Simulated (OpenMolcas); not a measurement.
# Ho²⁺ among point charges: CASSCF levels and susceptibility

Aim: the splitting of the states of Ho²⁺ in the field of 8 point charges, its lowest levels with spin-orbit coupling and its magnetic susceptibility.

Method: state-averaged CASSCF, spin-orbit coupling by RASSI with atomic mean-field integrals. Code: OpenMolcas 26.06.

## Step 1: The atom as given

| Property | Result |
| --- | --- |
| Species | Ho²⁺ (holmium, Z = 67, 65 electrons) |
| Basis | ANO-RCC-VDZP [7s6p4d2f1g], 68 functions |
| Scalar Hamiltonian | DKH2, point nucleus |
| Inactive shells | 1s 2s 2p 3s 3p 3d 4s 4p 4d 5s 5p |
| Active space | 11 electrons in 7 orbitals (4f) |
| Some configurations of this space | 4f¹¹ |
| Orbitals | optimised for the highest spin of each parity, averaged over all roots |

Outer shells as boxes (Hund's rule):

4f11
```
4f [↑↓][↑↓][↑↓][↑↓][↑ ][↑ ][↑ ]
```

The ion sits among 8 point charges of -1 e arranged as a cube (Oh), 2.65 Å from the ion.

The work runs as a chain of OpenMolcas steps in one folder; each step below is one input file. Labels, J, g values, rates, χT and fits are worked out afterwards by a script from the matrices that RASSI stores. The input lists half of the charges; inversion (Group=XYZ) makes the rest.

## Step 2: One- and two-electron integrals

File a.inp:

```
&GATEWAY
Coord
1

Ho 0.0 0.0 0.0
Basis=ANO-RCC-VDZP
Group=XYZ
NoMove
AngMom=0.0 0.0 0.0
AMFI
XField
4 Angstrom 0
1.529978 1.529978 1.529978 -1.000000
1.529978 1.529978 -1.529978 -1.000000
1.529978 -1.529978 1.529978 -1.000000
1.529978 -1.529978 -1.529978 -1.000000
&SEWARD
```

The run is started by

```console
$ OMP_NUM_THREADS=1 MOLCAS_MEM=2252 MOLCAS_PROJECT=a pymolcas a.inp > a.log
```

Output:

```text
Basis set label: HO.ANO-RCC...7S6P4D2F1G.

      Electronic valence basis set:
      ------------------
      Associated Effective Charge  67.000000 au
      Associated Actual Charge     67.000000 au
      Nuclear Model: Point charge

      Shell  nPrim  nBasis  Cartesian Spherical Contaminant
         s      25       7        X
         p      22       6        X
         d      15       4                 X
         f      11       2                 X
         g       4       1                 X
                  Relativistic Douglas-Kroll-Hess integrals:
                    - DKH order of Hamiltonian: 2
                    - DKH order of Properties : 0
                  Atomic mean-field integrals
```

## Step 3: Reference wave functions, quartets of odd parity, 35 roots

File a.inp:

```
&RASSCF
FileOrb=start.orb
Symmetry=2
Spin=4
nActEl=11 0 0
Inactive=15 12
Ras2=0 7
CIRoot=35 35 1
SDav=35
CIMx=300
Iter=120 100
PrWF=0.3
OrbListing=Nothing
MaxOrb=0
>>> COPY $Project.JobIph JOB001
```

The run is started by

```console
$ OMP_NUM_THREADS=1 MOLCAS_MEM=2252 MOLCAS_PROJECT=a pymolcas a.inp > a.log
```

start.orb holds the contracted functions of the basis, ordered by shell, or the orbitals of the step before.

Output (excerpt; [...] marks lines left out):

```text
[...]
      Number of active orbitals                  7
[...]
      Spin quantum number                      1.5
[...]
      Active orbitals                            0   7
[...]
      Number of CSFs                            35
      Number of root(s) required                35
[...]
      Convergence after 10 iterations
[...]
      Natural orbitals and occupation numbers for root  1
      sym 2:   1.348194   1.269609   1.556694   1.639263   1.917323   1.470423   1.798494
      Natural orbitals and occupation numbers for root  2
      sym 2:   1.849009   1.269609   1.267230   1.624112   1.733030   1.753129   1.503880
      Natural orbitals and occupation numbers for root  3
      sym 2:   1.304341   1.159716   1.882130   1.355066   1.671230   1.689678   1.937839
::    RASSCF root number  1 Total energy: -12607.44967031
::    RASSCF root number  2 Total energy: -12607.44967031
::    RASSCF root number  3 Total energy: -12607.44964552
[...]
::    RASSCF root number 27 Total energy: -12607.32856636
::    RASSCF root number 28 Total energy: -12607.32856636
::    RASSCF root number 29 Total energy: -12607.32856636
::    RASSCF root number 30 Total energy: -12607.32841905
```

## Step 4: Reference wave functions, doublets of odd parity, 112 roots

File a.inp:

```
&RASSCF
FileOrb=start.orb
Symmetry=2
Spin=2
nActEl=11 0 0
Inactive=15 12
Ras2=0 7
CIRoot=112 112 1
SDav=112
CIMx=300
Iter=120 100
PrWF=0.3
OrbListing=Nothing
MaxOrb=0
CIOnly
>>> COPY $Project.JobIph JOB002
```

Output (excerpt; [...] marks lines left out):

```text
[...]
      Number of active orbitals                  7
[...]
      Spin quantum number                      0.5
[...]
      Active orbitals                            0   7
[...]
      Number of CSFs                           112
      Number of root(s) required               112
[...]
      Natural orbitals and occupation numbers for root  1
      sym 2:   1.584159   1.580674   1.590031   1.518946   1.594508   1.557178   1.574505
      Natural orbitals and occupation numbers for root  2
      sym 2:   1.520385   1.574612   1.585233   1.590070   1.553821   1.581383   1.594495
      Natural orbitals and occupation numbers for root  3
      sym 2:   1.596846   1.580855   1.521220   1.584557   1.570629   1.591141   1.554752
::    RASSCF root number  1 Total energy: -12607.37436330
::    RASSCF root number  2 Total energy: -12607.37436330
::    RASSCF root number  3 Total energy: -12607.37436330
[...]
::    RASSCF root number 27 Total energy: -12607.33587444
::    RASSCF root number 28 Total energy: -12607.33573957
::    RASSCF root number 29 Total energy: -12607.33573957
::    RASSCF root number 30 Total energy: -12607.33573957
```

CIOnly: the orbitals of an earlier block are kept, and only the CI is solved.

## Step 5: RASSI: spin-orbit coupling between the states

File a.inp:

```
&RASSI
NrOfJobIphs=2 35 73
1 2 3 4 5 6 7 8 9 10 11 12 13 14 15 16 17 18 19 20 21 22 23 24 25 26 27
28 29 30 31 32 33 34 35
1 2 3 4 5 6 7 8 9 10 11 12 13 14 15 16 17 18 19 20 21 22 23 24 25 26 27
28 29 30 31 32 33 34 35 36 37 38 39 40 41 42 43 44 45 46 47 48 49 50 51
52 53 54 55 56 57 58 59 60 61 62 63 64 65 66 67 68 69 70 71 72 73
IphNames
JOB001
JOB002
EJob
SpinOrbit
DIPRint=1.0
SOCoupling=1000.0
Subsets=2
Property=9
'ANGMOM' 1 'ANGMOM' 2 'ANGMOM' 3 'MLTPL  1' 1 'MLTPL  1' 2 'MLTPL  1' 3
'AMFI' 1 'AMFI' 2 'AMFI' 3
SOProperty=3
'ANGMOM' 1 'ANGMOM' 2 'ANGMOM' 3
```

Output (excerpt; [...] marks lines left out):

```text
SPIN-FREE ENERGIES:
  (Shifted by EMIN (a.u.) =     -12607.4496703063)
 SF State       Relative EMIN(au)   Rel lowest level(eV)    D:o, cm**(-1)      L_eff
     1             0.0000000000        0.0000000000              0.0000         6.0
     2             0.0000000000        0.0000000000              0.0000         6.0
     3             0.0000247843        0.0006744142              5.4395         6.0
     4             0.0000247843        0.0006744142              5.4395         6.0
     5             0.0000247843        0.0006744142              5.4395         6.0
     6             0.0004125559        0.0112262169             90.5455         6.0
     7             0.0004765300        0.0129670410            104.5862         6.0
     8             0.0004765300        0.0129670410            104.5862         6.0
     9             0.0004765300        0.0129670410            104.5862         6.0
    10             0.0005501109        0.0149692794            120.7354         6.0
[...]
Eigenvalues of complex Hamiltonian:
   -----------------------------------
  (Shifted by EMIN (a.u.) =     -12607.4496703063)
 SO State       Relative EMIN(au)   Rel lowest level(eV)    D:o, cm**(-1)     J-value
     1            -0.0306297008        0.0000000000              0.0000         6.0
     2            -0.0306297008        0.0000000000              0.0000         6.0
     3            -0.0305798033        0.0013577805             10.9512         6.3
     4            -0.0305798033        0.0013577806             10.9512         5.6
     5            -0.0305798033        0.0013577805             10.9512         6.5
     6            -0.0305798033        0.0013577806             10.9512         5.7
     7            -0.0304829588        0.0039930535             32.2061         6.0
     8            -0.0304829588        0.0039930535             32.2061         6.0
     9            -0.0301939090        0.0118584975             95.6452         6.4
    10            -0.0301939090        0.0118584976             95.6452         5.9
    11            -0.0301939090        0.0118584975             95.6452         6.2
[...]
```

These steps took 22 s in all on 1 thread of Intel Xeon 6975P-C (Granite Rapids), shared host.

States without spin-orbit coupling:

```csv
state,degeneracy,E (cm-1),free-ion L (%)
4E,2,0,I (100)
4T2,3,5,I (100)
4A2,1,91,I (100)
4T2,3,105,I (100)
4T1,3,121,I (100)
4A1,1,138,I (100)
2T1,3,16528,H (100)
2E,2,16531,H (100)
2T2,3,16555,H (100)
2T1,3,16558,H (100)
4T1,3,16854,F (100)
4A1,1,16897,S (100)
4T2,3,16906,F (100)
4A2,1,17022,F (100)
2T2,3,21995,G (100)
2E,2,22030,G (100)
2T1,3,22045,G (100)
2A1,1,22064,G (100)
2T1,3,24897,K (100)
2T2,3,24908,K (100)
2A2,1,24975,K (100)
2T2,3,25005,K (100)
2E,2,25020,K (100)
2T1,3,25040,K (100)
```

With spin-orbit coupling:

```tsv
E (cm-1)	Degeneracy	Label	2S+1	J	abs mJ (%)	g
0.0	2	Γ6	4	7.50	1/2 (52)	5.99 5.99 5.99
11.0	4	Γ8	4	7.50	3/2 (31)	
32.2	2	Γ7	4	7.50	13/2 (40)	6.79 6.79 6.79
95.6	4	Γ8	4	7.50	7/2 (39)	
111.4	4	Γ8	4	7.50	9/2 (39)	
5535	4	Γ8	4	6.50	1/2 (43)	
5547	2	Γ7	4	6.50	3/2 (59)	0.22 0.22 0.22
5586	2	Γ7	4	6.50	5/2 (61)	0.51 0.51 0.51
5602	4	Γ8	4	6.50	7/2 (37)	
5614	2	Γ6	4	6.50	9/2 (69)	5.52 5.52 5.52
9101	4	Γ8	4	5.50	1/2 (42)	
9121	2	Γ7	4	5.50	3/2 (46)	3.57 3.57 3.57
9145	4	Γ8	4	5.50	9/2 (38)	
9154	2	Γ6	4	5.50	7/2 (73)	3.57 3.57 3.57
11568	2	Γ6	4	4.50	1/2 (58)	2.82 2.82 2.82
11623	4	Γ8	4	4.50	3/2 (47)	
11654	4	Γ8	4	4.50	5/2 (47)	
17490	2	Γ6	4	4.50	1/2 (58)	4.51 4.51 4.51
17501	4	Γ8	4	4.50	3/2 (37)	
17536	4	Γ8	4	4.50	7/2 (46)	
20560	2	Γ6	2	5.50	7/2 (73)	4.03 4.03 4.03
20566	4	Γ8	2	5.50	9/2 (41)	
20600	2	Γ7	2	5.50	3/2 (46)	4.03 4.03 4.03
20602	4	Γ8	2	5.49	1/2 (44)
```

The table of states holds 24 of 46 computed; the rest, higher up, is left out. Principal g values are given for doublets only; a zero marks a field direction without first-order Zeeman splitting.

Powder χT (cm³ K/mol): 5.36 at 2 K, 7.91 at 5 K, 9.68 at 10 K, 10.50 at 20 K, 11.05 at 50 K, 11.31 at 100 K, 11.38 at 150 K, 11.41 at 200 K, 11.42 at 250 K, 11.43 at 300 K.

Stevens parameters of the J = 15/2 multiplet, 111 cm⁻¹ wide (cm⁻¹): B40 = -3.096e-03, B44 = -1.548e-02, B60 = 7.196e-06, B64 = -1.511e-04.

Orbitals of the lowest block (energies include the constant potential of the surroundings):

```csv
shell,space,energy (hartree),mean occupation,⟨r²⟩ (bohr²)
1s,inactive,-2050.0739,2.000,0.000555
2s,inactive,-346.8009,2.000,0.00908
2p,inactive,-307.7789,6.000,0.00737
3s,inactive,-78.5721,2.000,0.0600
3p,inactive,-66.3317,6.000,0.0602
3d,inactive,-50.3847,10.000,0.0506
4s,inactive,-15.5694,2.000,0.305
4p,inactive,-11.4312,6.000,0.344
4d,inactive,-5.6453,10.000,0.417
4f,RAS2,,11.000,0.849
5s,inactive,-1.1523,2.000,1.92
5p,inactive,-0.0871,6.000,2.66
```

## Step 6: Summary of results

| quantity | value |
| --- | --- |
| method | CASSCF |
| spin-free ground state | 4E, 2-fold in its orbital part |
| first state of the same spin within the active space | 4T2 at 5.44 cm⁻¹ |
| lowest level | 2-fold Γ6, g = 5.99, 5.99, 5.99 |
| next level | 11.0 cm⁻¹ |
| χT at 300 K | 11.43 cm³ K/mol |
| effective moment at 300 K | 9.56 μB |

What this shows: The spin-free ground state (4E) comes to 100 % from free-ion I terms and keeps the highest spin of the shell. The doublets rest on orbitals optimised for another spin in at least one step, which raises them against the optimised states. Not all states of the active space went into the spin-orbit step. High states of lower spin are left out of the spin-orbit mixing, and CASSCF puts spin-flip levels too high. This is an electrostatic model: the charges have no orbitals.
